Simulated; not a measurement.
# SnEtH3 (C₂H₈Sn): single points with varied inputs

Aim: run SnEtH3 (C₂H₈Sn) under a spread of inputs, and see what each costs and gives.

Method: the settings change from run to run; program: unnamed code, Gaussian basis.

1 further run of the same task is left out (set aside as unsound or not needed). Runs told in other sessions of the task aren't counted.

## Step 1: The geometry

The geometry comes from an earlier relaxation with PBE0-D4/def2-SVP; it is a stationary point, not always the lowest conformer. Sn takes a core potential in def2 sets; no spin-orbit term is included.

11 atoms, charge 0, spin multiplicity 1.

Atoms are counted from 1 here; the program's logs count them from 0.

Bond lengths: Sn1–C2 2.163 Å, Sn1–H9 1.718 Å, Sn1–H10 1.718 Å, Sn1–H11 1.717 Å, C2–C3 1.522 Å, C2–H4 1.102 Å, C2–H5 1.102 Å, C3–H6 1.103 Å, C3–H7 1.102 Å, C3–H8 1.102 Å. Angles: C2–Sn1–H9 109.7°, C2–Sn1–H10 109.8°, C2–Sn1–H11 110.8°, H9–Sn1–H10 108.5°, H9–Sn1–H11 109.0°, H10–Sn1–H11 108.9°, Sn1–C2–C3 113.7°, Sn1–C2–H4 106.9°, Sn1–C2–H5 106.9°, C3–C2–H4 111.2°, C3–C2–H5 111.2°, H4–C2–H5 106.5°, C2–C3–H6 111.5°, C2–C3–H7 111.9°, C2–C3–H8 111.9°, H6–C3–H7 107.1°, H6–C3–H8 107.0°, H7–C3–H8 107.1°.

## Step 2: revPBE0/def2-mTZVP

Options: atoms shaken by 0.03 Å.

Input file in.yaml:

```yaml
crystal:
  periodic: [false, false, false]
  atoms:
    - {symbol: Sn, position_ang: [-0.306787, -0.393629, -1.552242]}
    - {symbol: C, position_ang: [-0.255349, -0.433747, 0.638718]}
    - {symbol: C, position_ang: [0.530289, 0.685855, 1.172928]}
    - {symbol: H, position_ang: [0.105228, -1.397151, 0.986950]}
    - {symbol: H, position_ang: [-1.363169, -0.419570, 0.982886]}
    - {symbol: H, position_ang: [0.537822, 0.664235, 2.360717]}
    - {symbol: H, position_ang: [1.571865, 0.656199, 0.886298]}
    - {symbol: H, position_ang: [0.126245, 1.691503, 0.902852]}
    - {symbol: H, position_ang: [1.286359, -0.482070, -2.128342]}
    - {symbol: H, position_ang: [-1.124055, 1.010254, -2.119895]}
    - {symbol: H, position_ang: [-1.140827, -1.797924, -2.118982]}
basis:
  gaussian: {orbitals: def2-mTZVP}
hamiltonian: {xc: {name: revPBE0}}
scf: {omitted_lower_state_checks: [starts]}
```

The run is started by

```
$ dft run in.yaml --threads 4 --pin off --events-out ev --progress --plain --max-ram 3916MiB
```

Log:

```text
Functional definition: revPBE0
  name "revPBE0"
  cite "Zhang & Yang, Phys. Rev. Lett. 80, 890 (1998) doi:10.1103/PhysRevLett.80.890"
  cite "Adamo & Barone, J. Chem. Phys. 110, 6158 (1999) doi:10.1063/1.478522"
  cite "Perdew, Burke & Ernzerhof, Phys. Rev. Lett. 77, 3865 (1996) doi:10.1103/PhysRevLett.77.3865"
  parameter a = 0.25
  parameter kappa = 1.245
  parameter beta = 0.06672455060314922
  exchange = (1 - a)*pbe_x(kappa = kappa, mu = beta*pi^2/3) + a*exact_x
  correlation = pbe_c(beta = beta)
these checks for a lower state are left out or cut short: starts
1148 factors; their error is unknown
mean field evaluation 1: about -8028.0334 eV, gradient 5.7e1 eV
mean field evaluation 2: about -8020.0691 eV, gradient 7.5e1 eV
mean field evaluation 4: about -8035.8058 eV, gradient 2.8e0 eV
mean field evaluation 8: about -8035.8616 eV, gradient 7.1e-2 eV
mean field -8035.86164404 eV, -295.3124685158 hartree, gradient 1.8e-5 eV, S^2 0.000000; 0 other end points of the search recorded, 0 dependent functions left out
reference -8035.86169638 eV, -295.3124704394 hartree; 21, 21 occupied and 77, 77 virtual orbitals, 1148 factors
Total energy: -8035.86169638 eV, -295.3124704394 hartree
Checks for a lower state left out: starts
```

Run time: 0.8 s. Hardware: 4 threads of Arm Neoverse V2, shared host.

## Step 3: B97/def2-TZVP

Set apart from the defaults: charge -1, multiplicity 2, restricted open-shell orbitals, coordinates scaled by 0.92.

Input file in.yaml:

```yaml
crystal:
  periodic: [false, false, false]
  atoms:
    - {symbol: Sn, position_ang: [-0.284967, -0.394567, -1.411253]}
    - {symbol: C, position_ang: [-0.256099, -0.379861, 0.578531]}
    - {symbol: C, position_ang: [0.479125, 0.680822, 1.122344]}
    - {symbol: H, position_ang: [0.116761, -1.274609, 0.875036]}
    - {symbol: H, position_ang: [-1.221277, -0.353854, 0.887307]}
    - {symbol: H, position_ang: [0.470919, 0.657982, 2.136694]}
    - {symbol: H, position_ang: [1.449958, 0.655249, 0.832055]}
    - {symbol: H, position_ang: [0.107799, 1.581546, 0.842431]}
    - {symbol: H, position_ang: [1.194794, -0.428146, -1.964928]}
    - {symbol: H, position_ang: [-0.992542, 0.912919, -1.947000]}
    - {symbol: H, position_ang: [-1.064482, -1.657489, -1.951216]}
basis:
  gaussian: {orbitals: def2-TZVP}
total_charge: -1
magnetization: {spin_polarized: false, initial_magnetization: 1}
hamiltonian: {xc: {name: B97}}
```

The command is unchanged.

Log:

```text
Functional definition: B97
  name "B97"
  cite "Becke, J. Chem. Phys. 107, 8554 (1997) doi:10.1063/1.475007"
  parameter cx = 0.1943
  parameter cx0 = 0.8094
  parameter cx1 = 0.5073
  parameter cx2 = 0.7481
  parameter css0 = 0.1737
  parameter css1 = 2.3487
  parameter css2 = -2.4868
  parameter cos0 = 0.9454
  parameter cos1 = 0.7471
  parameter cos2 = -4.5961
  exchange = spin_sum(e_x_unif_s*poly(b97_u_x, cx0, cx1, cx2)) + cx*exact_x
  correlation = spin_sum(e_c_pw_same_spin*poly(b97_u_same, css0, css1, css2))
      + integral(e_c_pw_opposite_spin*poly(b97_u_opposite, cos0, cos1, cos2))
1144 factors; their error is unknown
mean field evaluation 1: about -8026.8478 eV, gradient 4.9e1 eV
mean field evaluation 2: about -8022.6227 eV, gradient 6.3e1 eV
mean field evaluation 4: about -8032.4258 eV, gradient 2.9e0 eV
mean field evaluation 8: about -8032.4541 eV, gradient 7.9e-2 eV
mean field evaluation 16: about -8032.4974 eV, gradient 4.2e-3 eV
mean field evaluation 32: about -8032.1832 eV, gradient 3.0e0 eV
mean field -8032.49737158 eV, -295.1888337831 hartree, gradient 9.4e-6 eV, S^2 0.750000; 11 other end points of the search recorded, 0 dependent functions left out
reference -8032.49742658 eV, -295.1888358047 hartree; 22, 21 occupied and 138, 139 virtual orbitals, 1144 factors
Total energy: -8032.49742658 eV, -295.1888358047 hartree
```

Run time: 13 s. Hardware: 4 threads of Arm Neoverse V2, shared host; peak memory 0.6 GiB.

## Step 4: r2SCAN50/def2-TZVP

Options: density fitting with def2-universal-jkfit.

Input file in.yaml:

```yaml
crystal:
  periodic: [false, false, false]
  atoms:
    - {symbol: Sn, position_ang: [-0.309746, -0.428877, -1.533971]}
    - {symbol: C, position_ang: [-0.278369, -0.412893, 0.628838]}
    - {symbol: C, position_ang: [0.520788, 0.740023, 1.219939]}
    - {symbol: H, position_ang: [0.126914, -1.385445, 0.951126]}
    - {symbol: H, position_ang: [-1.327475, -0.384624, 0.964464]}
    - {symbol: H, position_ang: [0.511868, 0.715198, 2.322494]}
    - {symbol: H, position_ang: [1.576042, 0.712227, 0.904408]}
    - {symbol: H, position_ang: [0.117173, 1.719071, 0.915685]}
    - {symbol: H, position_ang: [1.298689, -0.465376, -2.135792]}
    - {symbol: H, position_ang: [-1.078850, 0.992303, -2.116305]}
    - {symbol: H, position_ang: [-1.157046, -1.801619, -2.120887]}
basis:
  gaussian: {orbitals: def2-TZVP, fitting: {mean_field: def2-universal-jkfit}}
hamiltonian: {xc: {name: r2SCAN50}}
scf: {omitted_lower_state_checks: [starts]}
```

Same command.

Log:

```text
Functional definition: r2SCAN50
  name "r2SCAN50"
  cite "Bursch, Neugebauer, Ehlert & Grimme, J. Chem. Phys. 156, 134105 (2022) doi:10.1063/5.0086040"
  cite "Furness, Kaplan, Ning, Perdew & Sun, J. Phys. Chem. Lett. 11, 8208 (2020) doi:10.1021/acs.jpclett.0c02405"
  cite "Furness, Kaplan, Ning, Perdew & Sun, J. Phys. Chem. Lett. 11, 9248 (2020) doi:10.1021/acs.jpclett.0c03077"
  parent r2scan
  parameter a = 0.5
  parameter k0 = 0.174
  parameter k1 = 0.065
  parameter a1 = 4.9479
  exchange = (1 - a)*r2scan_x(k0 = k0, k1 = k1, a1 = a1) + a*exact_x
  correlation = r2scan_c
these checks for a lower state are left out or cut short: starts
512 factors; integrals over basis functions are off by at most 6.5e-1 eV
mean field evaluation 1: about -8030.5050 eV, gradient 4.4e1 eV
mean field evaluation 2: about -8030.6849 eV, gradient 4.2e1 eV
mean field evaluation 4: about -8035.1459 eV, gradient 1.3e0 eV
mean field evaluation 8: about -8035.1523 eV, gradient 1.1e-2 eV
mean field -8035.15232132 eV, -295.2864013866 hartree, gradient 4.2e-5 eV, S^2 0.000000; 0 other end points of the search recorded, 0 dependent functions left out
reference -8035.15233116 eV, -295.2864017484 hartree; 21, 21 occupied and 139, 139 virtual orbitals, 512 factors
Total energy: -8035.15233116 eV, -295.2864017484 hartree
Checks for a lower state left out: starts
```

Run time: 2.2 s. Hardware: 4 threads of Arm Neoverse V2, shared host.

## Step 5: wB97X/def2-mTZVP

Edit in.yaml of step 4 so:

```diff
@@ -15,4 +15,5 @@
 basis:
-  gaussian: {orbitals: def2-TZVP, fitting: {mean_field: def2-universal-jkfit}}
-hamiltonian: {xc: {name: r2SCAN50}}
+  gaussian: {orbitals: def2-mTZVP}
+hamiltonian: {xc: {name: wB97X}}
 scf: {omitted_lower_state_checks: [starts]}
+output: {forces: true}
```

Same command.

Log:

```text
Functional definition: wB97X
  name "wB97X"
  cite "Chai & Head-Gordon, J. Chem. Phys. 128, 084106 (2008) doi:10.1063/1.2834918"
  cite "Becke, J. Chem. Phys. 107, 8554 (1997) doi:10.1063/1.475007"
  parameter omega = 0.3/bohr
  parameter cx = 0.157706
  parameter cx1 = 0.726479
  parameter cx2 = 1.04760
  parameter cx3 = -5.70635
  parameter cx4 = 13.2794
  parameter css1 = -4.33879
  parameter css2 = 18.2308
  parameter css3 = -31.7430
  parameter css4 = 17.2901
  parameter cos1 = 2.37031
  parameter cos2 = -11.3995
  parameter cos3 = 6.58405
  parameter cos4 = -3.78132
  # The coefficients of nought are those of the uniform gas.
  exchange = spin_sum(e_x_unif_sr(omega)*poly(b97_u_x, 1 - cx, cx1, cx2, cx3, cx4)) + cx*exact_x_sr(omega)
      + exact_x_lr(omega)
  correlation = spin_sum(e_c_pw_same_spin*poly(b97_u_same, 1, css1, css2, css3, css4))
      + integral(e_c_pw_opposite_spin*poly(b97_u_opposite, 1, cos1, cos2, cos3, cos4))
these checks for a lower state are left out or cut short: starts
1075 factors; integrals over basis functions are off by at most 1.1e-3 eV
326 factors; integrals over basis functions are off by at most 6.1e-6 eV
mean field evaluation 1: about -8032.5061 eV, gradient 4.0e1 eV
mean field evaluation 2: about -8033.7289 eV, gradient 3.3e1 eV
mean field evaluation 4: about -8036.3232 eV, gradient 9.2e-1 eV
mean field evaluation 8: about -8036.3914 eV, gradient 3.2e-2 eV
mean field evaluation 16: about -8036.3914 eV, gradient 3.7e-5 eV
mean field -8036.39138835 eV, -295.3319362601 hartree, gradient 3.7e-5 eV, S^2 0.000000; 0 other end points of the search recorded, 0 dependent functions left out
the calculation of the forces begins
reference -8036.39134424 eV, -295.3319346392 hartree; 21, 21 occupied and 77, 77 virtual orbitals, 1075 factors
Total energy: -8036.39134424 eV, -295.3319346392 hartree
Atom 0 at    -0.309746    -0.428877    -1.533971 Å, force     0.022768     0.031485     0.117060 eV/Å
Atom 1 at    -0.278369    -0.412893     0.628838 Å, force    -0.245838    -0.356214    -0.141911 eV/Å
Atom 2 at     0.520788     0.740023     1.219939 Å, force     0.197411     0.284181     0.188049 eV/Å
Atom 3 at     0.126914    -1.385445     0.951126 Å, force    -0.111758     0.312172    -0.019725 eV/Å
Atom 4 at    -1.327475    -0.384624     0.964464 Å, force     0.331795     0.005895    -0.023596 eV/Å
Atom 5 at     0.511868     0.715198     2.322494 Å, force    -0.001423     0.001467    -0.319922 eV/Å
Atom 6 at     1.576042     0.712227     0.904408 Å, force    -0.293035    -0.005550     0.078042 eV/Å
Atom 7 at     0.117173     1.719071     0.915685 Å, force     0.097364    -0.276264     0.075365 eV/Å
Atom 8 at     1.298689    -0.465376    -2.135792 Å, force    -0.057549     0.000156     0.014593 eV/Å
Atom 9 at    -1.078850     0.992303    -2.116305 Å, force     0.029032    -0.050225     0.014464 eV/Å
Atom 10 at    -1.157046    -1.801619    -2.120887 Å, force     0.031233     0.052897     0.017581 eV/Å
Dipole moment:    -0.003267    -0.007612     0.186013 e Å
Checks for a lower state left out: starts
```

Wall time 2.9 s (4 threads of Arm Neoverse V2, shared host).

Largest force 0.455 eV/Å, dipole 0.89 D.

## Step 6: All runs side by side

```
             level  charge  multiplicity  geometry  functions  energy (eV)   time
revPBE0/def2-mTZVP       0             1    shaken         98    -8035.862  0.8 s
     B97/def2-TZVP      -1             2    scaled        160    -8032.497   13 s
r2SCAN50/def2-TZVP       0             1   relaxed        160    -8035.152  2.2 s
  wB97X/def2-mTZVP       0             1   relaxed         98    -8036.391  2.9 s
```

## Step 7: What came out

```
                                         quantity                      value
                                             runs                          4
                                         quickest  revPBE0/def2-mTZVP, 0.8 s
                                          slowest        B97/def2-TZVP, 13 s
spread of total energies, same state and geometry                     1.2 eV
```

In words: Run time spans a factor of 16, from revPBE0/def2-mTZVP to B97/def2-TZVP. The jobs differ in tasks and options as well as level. The totals spread over 1 eV; they can't be compared across methods or bases. At the PBE0-D4/def2-SVP geometry and in the same state, the sound runs without point charges leave forces up to 0.46 eV/Å (wB97X/def2-mTZVP).
